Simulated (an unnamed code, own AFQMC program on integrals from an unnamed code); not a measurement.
# TiCl₃ (quartet): AFQMC on the coupled-cluster ladder as a fragment species, def2-TZVP, part 2 of 2

unnamed code, Gaussian basis, and an in-house AFQMC program on its integrals; all values are calculated; def2-TZVP, frozen cores. The steps go on from the part before.

### 7 B3LYP (unrestricted)

in.yaml

```yaml
crystal:
  periodic: [false, false, false]
  atoms:
    - {symbol: Ti, position_ang: [0.982523, -0.682434, -0.165821]}
    - {symbol: Cl, position_ang: [2.186530, -1.463966, 1.541447]}
    - {symbol: Cl, position_ang: [-0.850030, -1.089884, -1.693819]}
    - {symbol: Cl, position_ang: [0.621076, 1.123985, -1.737707]}
basis:
  gaussian: {orbitals: def2-TZVP}
magnetization: {spin_polarized: true, initial_magnetization: 3}
hamiltonian: {xc: {name: B3LYP}}
```

Run with:

```
> dft run in.yaml --threads 2 --pin off --events-out ev --progress --plain --max-ram 11520MiB --backend cpu
```

Log (excerpt; [...] marks lines left out):

```text
Functional definition: B3LYP
  name "B3LYP"
  cite "Stephens, Devlin, Chabalowski & Frisch, J. Phys. Chem. 98, 11623 (1994) doi:10.1021/j100096a001"
  cite "Becke, Phys. Rev. A 38, 3098 (1988) doi:10.1103/PhysRevA.38.3098"
  cite "Lee, Yang & Parr, Phys. Rev. B 37, 785 (1988) doi:10.1103/PhysRevB.37.785"
  cite "Vosko, Wilk & Nusair, Can. J. Phys. 58, 1200 (1980) doi:10.1139/p80-159"
[...]
1252 factors; their error is unknown
[...]
mean field -60688.29498294 eV, -2230.2537046192 hartree, gradient 5.5e-6 eV, S^2 3.757886; 6 other end points of the search recorded, 0 dependent functions left out
reference -60688.29524859 eV, -2230.2537143815 hartree; 38, 35 occupied and 118, 121 virtual orbitals, 1252 factors
Total energy: -60688.29524859 eV, -2230.2537143815 hartree
```

Run time: 24 s. Hardware: 2 threads of AMD EPYC 7R13 (Zen 3), shared host; peak memory 6.2 GiB.

From the report: ⟨S²⟩ of the determinant 3.758 (pure quartet: 3.75).

### 8 wB97M-V (unrestricted)

in.yaml: that of step 7 with these lines changed.

```diff
@@ -10,2 +10,3 @@
 magnetization: {spin_polarized: true, initial_magnetization: 3}
-hamiltonian: {xc: {name: B3LYP}}
+hamiltonian: {xc: {name: wB97M-V}}
+output: {orbitals: {seedname: orbitals}}
```

Launched as before.

Log (excerpt; [...] marks lines left out):

```text
Functional definition: wB97M-V
  name "wB97M-V"
  cite "Mardirossian & Head-Gordon, J. Chem. Phys. 144, 214110 (2016) doi:10.1063/1.4952647"
  cite "Becke, J. Chem. Phys. 107, 8554 (1997) doi:10.1063/1.475007"
  cite "Vydrov & Van Voorhis, J. Chem. Phys. 133, 244103 (2010) doi:10.1063/1.3521275"
  # Of w^i u^j: cxij and so on, Table III.
[...]
  gx(w, u) = 1 - cx + cx01*u + cx10*w
  gss(w, u) = css00 + css04*u^4 + css10*w + css20*w^2 + css43*w^4*u^3
  gos(w, u) = cos00 + cos10*w + (cos20 + cos21*u)*w^2 + (cos60 + cos61*u)*w^6
[...]
      + integral(e_c_pw_mod_opposite_spin*gos(b97_w_opposite, b97_u_opposite)) + vv10(b, c)
1240 factors; their error is unknown
211 factors; integrals over basis functions are off by at most 3.2e-5 eV
[...]
mean field -60683.09609135 eV, -2230.0626488772 hartree, gradient 7.0e-6 eV, S^2 3.756874; 6 other end points of the search recorded, 0 dependent functions left out
reference -60683.09614496 eV, -2230.0626508473 hartree; 38, 35 occupied and 118, 121 virtual orbitals, 1240 factors
Total energy: -60683.09614496 eV, -2230.0626508473 hartree
```

Run time: 89 s. Hardware: 2 threads of AMD EPYC 7R13 (Zen 3), shared host; peak memory 6.2 GiB.

From the report: ⟨S²⟩ of the determinant 3.757 (pure quartet: 3.75).

### 9 B2PLYP (unrestricted)

in.yaml: that of step 8 with these lines changed.

```diff
@@ -10,3 +10,3 @@
 magnetization: {spin_polarized: true, initial_magnetization: 3}
-hamiltonian: {xc: {name: wB97M-V}}
-output: {orbitals: {seedname: orbitals}}
+hamiltonian: {xc: {name: B2PLYP}}
+correlation: {electrons: outside_noble_gas}
```

Launched as before.

Log (excerpt; [...] marks lines left out):

```text
Functional definition: B2PLYP
  name "B2PLYP"
  cite "Grimme, J. Chem. Phys. 124, 034108 (2006) doi:10.1063/1.2148954"
  cite "Becke, Phys. Rev. A 38, 3098 (1988) doi:10.1103/PhysRevA.38.3098"
  cite "Lee, Yang & Parr, Phys. Rev. B 37, 785 (1988) doi:10.1103/PhysRevB.37.785"
[...]
1032 factors; integrals over basis functions are off by at most 9.5e-4 eV
[...]
mean field -60663.46840836 eV, -2229.3413448316 hartree, gradient 2.5e-6 eV, S^2 3.764918; 6 other end points of the search recorded, 0 dependent functions left out
24 core orbitals not correlated: weight in the atoms' cores, before any rotation towards them, 0.997 or more for the frozen orbitals, at most 0.001 for the correlated occupied ones
reference -60663.46857525 eV, -2229.3413509647 hartree; 14, 11 occupied and 118, 121 virtual orbitals, 1032 factors
second order -20.62676232 eV of doubles, -0.00000000 eV of singles
Total energy: -60669.03780108 eV, -2229.5460162388 hartree
```

Run time: 41 s. Hardware: 2 threads of AMD EPYC 7R13 (Zen 3), shared host; peak memory 6.2 GiB.

From the report: ⟨S²⟩ of the determinant 3.765 (pure quartet: 3.75).

### 10 CCSD(T) on UHF

in.yaml: that of step 9 with these lines changed.

```diff
@@ -8,5 +8,4 @@
 basis:
-  gaussian: {orbitals: def2-TZVP}
+  gaussian: {orbitals: "def2-QZVPP.json"}
 magnetization: {spin_polarized: true, initial_magnetization: 3}
-hamiltonian: {xc: {name: B2PLYP}}
-correlation: {electrons: outside_noble_gas}
+correlation: {method: ccsd_t, electrons: outside_noble_gas}
```

Run with:

```
> dft run in.yaml --threads 2 --pin off --events-out ev --progress --plain --max-ram 34560MiB --backend cuda --devices 0, --max-vram 37GiB
```

Log (excerpt; [...] marks lines left out):

```text
Functional definition: HF
  name "HF"
  cite "Fock, Z. Phys. 61, 126 (1930) doi:10.1007/BF01340294"
  parent pbe
[...]
1849 factors; integrals over basis functions are off by at most 7.4e-4 eV
[...]
mean field -60604.04515787 eV, -2227.1575806545 hartree, gradient 1.0e-6 eV, S^2 3.783640; 27 other end points of the search recorded, 0 dependent functions left out
determinant -60604.04515787 eV, -2227.1575806545 hartree, with singles and doubles -60624.24776492 eV, -2227.9000127697 hartree
determinant -60604.03314717 eV, -2227.1571392694 hartree, with singles and doubles -60624.23537419 eV, -2227.8995574187 hartree
determinant -60603.90823579 eV, -2227.1525488610 hartree, with singles and doubles -60623.98148393 eV, -2227.8902271239 hartree
determinant -60603.76473629 eV, -2227.1472753516 hartree, with singles and doubles -60623.91708505 eV, -2227.8878605086 hartree
[...]
determinant -60604.04515787 eV, -2227.1575806545 hartree, with singles and doubles -60624.10535071 eV, -2227.8947791442 hartree
determinant -60604.03314717 eV, -2227.1571392694 hartree, with singles and doubles -60624.09288724 eV, -2227.8943211201 hartree
determinant -60603.90823579 eV, -2227.1525488610 hartree, with singles and doubles -60623.84178665 eV, -2227.8850933436 hartree
determinant -60603.76473629 eV, -2227.1472753516 hartree, with singles and doubles -60623.78495465 eV, -2227.8830048060 hartree
24 core orbitals not correlated: weight in the atoms' cores, before any rotation towards them, 0.996 or more for the frozen orbitals, at most 0.002 for the correlated occupied ones
reference -60604.04515787 eV, -2227.1575806545 hartree; 14, 11 occupied and 265, 268 virtual orbitals, 1849 factors
second order -18.65096851 eV of doubles, -0.00000000 eV of singles
cycle   1  -20.06019379 eV  change   -9.4e-7 eV  update   5.5e-6
perturbative correction -1.01207988 eV, -0.0371932495 hartree
Total energy: -60625.11743153 eV, -2227.9319724283 hartree
```

Wall time 2.7 min (1 × NVIDIA H100 80GB HBM3 with 2 threads of AMD EPYC 7R13 (Zen 3), shared host); peak host memory 6.2 GiB.

From the report: ⟨S²⟩ of the determinant 3.784 (pure quartet: 3.75); correlation -21.0723 eV; T1 0.019; largest double amplitude 0.04.

### 11 Phaseless AFQMC, CISD trial on UHF


Run with:

```
> afqmc ham --method phaseless --trial cisd --walkers 500 --populations 10 --least-time 60 --time-step 0.005 --steps-per-block 50 --equilibration-blocks 40 --max-blocks 4000 --target-error 0.0003 --factor-cut 1e-05 --start spin_pure --seed 5055 --release-times 0.24,0.48,0.8,1.2 --release-step 0.04 --release-every 5 --taylor-order 6
```

Log:

```text
orbitals 132  electrons 14 11  factors 959 of 1032
reference energy -2227.09821595 Eh
CCSD correlation -0.66372637 Eh in 23 cycles, weight of the determinant in the CISD state 0.7623
energy of the start -2227.758906 Eh
 block  time / (1/Eh)  mean weight  energy / Eh
     1     0.250  0.9973  -2227.733925
     2     0.500  1.0003  -2227.748007
     3     0.750  1.0007  -2227.763165
     4     1.000  0.9990  -2227.774495
     5     1.250  1.0008  -2227.784235
     6     1.500  1.0003  -2227.785858
     7     1.750  1.0004  -2227.788155
     8     2.000  0.9987  -2227.790928
     9     2.250  0.9993  -2227.785644
    10     2.500  1.0002  -2227.792747
    13     3.250  0.9994  -2227.789009
    19     4.750  0.9996  -2227.790238
    25     6.250  0.9999  -2227.788429
    31     7.750  0.9991  -2227.794775
    37     9.250  0.9991  -2227.801313
    43    10.750  1.0004  -2227.787289
    49    12.250  0.9990  -2227.793988
    55    13.750  0.9995  -2227.795388
    61    15.250  0.9989  -2227.790379
    67    16.750  0.9983  -2227.792625
    73    18.250  1.0001  -2227.796988
    79    19.750  0.9973  -2227.792414
    85    21.250  0.9984  -2227.797571
    91    22.750  0.9996  -2227.797338
    97    24.250  0.9995  -2227.795551
   103    25.750  1.0001  -2227.793506
   109    27.250  1.0009  -2227.792090
   115    28.750  0.9989  -2227.803592
   121    30.250  0.9981  -2227.790932
   127    31.750  0.9998  -2227.787079
   133    33.250  0.9972  -2227.789831
   139    34.750  1.0010  -2227.792664
   145    36.250  0.9980  -2227.792985
   151    37.750  1.0006  -2227.790007
   157    39.250  1.0015  -2227.795545
   163    40.750  0.9995  -2227.791879
   169    42.250  0.9996  -2227.791810
   175    43.750  1.0005  -2227.794458
   181    45.250  0.9968  -2227.794697
   187    46.750  0.9999  -2227.790351
   193    48.250  1.0005  -2227.793625
   199    49.750  1.0015  -2227.796876
   205    51.250  1.0018  -2227.789288
   211    52.750  0.9993  -2227.791976
   217    54.250  1.0000  -2227.788385
   223    55.750  0.9999  -2227.789528
   229    57.250  1.0000  -2227.789126
   235    58.750  0.9975  -2227.790086
   241    60.250  1.0008  -2227.795606
error from the spread of 10 populations
released: time / (1/Eh)  energy / Eh  error  mean overlap
  0.24  -2227.794667  0.000410  0.9871
  0.48  -2227.794941  0.000658  0.9891
  0.80  -2227.795235  0.001055  0.9889
  1.20  -2227.796058  0.000978  0.9774
energy -2227.793041 +/- 0.000483 Eh
```

Energy -60621.3369 ± 0.0131 eV. Caveats: constraint bias not in the error; error above the target.

### 12 AFQMC on the ladder

On the UHF determinant, counted from CCSD(T) (a yardstick, not exact):

```
                                               level  energy (eV)  from CCSD(T) (kcal/mol)  statistical error (kcal/mol)
                                                  HF  -60602.4298                  +435.31                                       
                                                 MP2  -60618.9200                   +55.04                                       
                                                CCSD  -60620.4907                   +18.82                                       
                                             CCSD(T)  -60621.3068                     0.00                                       
Phaseless AFQMC, CISD trial, step 0.005, 500 walkers  -60621.3369                    -0.69                          0.30
```

The functionals' totals stand on their own zeros and serve differences with other points: PBE -60665.194 eV; r2SCAN -60683.415 eV; PBE0 -60668.772 eV; B3LYP -60688.295 eV; wB97M-V -60683.096 eV; B2PLYP -60669.038 eV.

### 13 Results

The summary covers parts 1 to 2.

| quantity | value |
| --- | --- |
| Phaseless AFQMC, CISD trial on UHF from CCSD(T) | -0.69 ± 0.30 kcal/mol |

What this shows: On UHF the phaseless walk with the CISD trial lies -0.69 kcal/mol from CCSD(T), within three error bars. Error bars are statistical and leave out the constraint, the time step and what remains of the start.
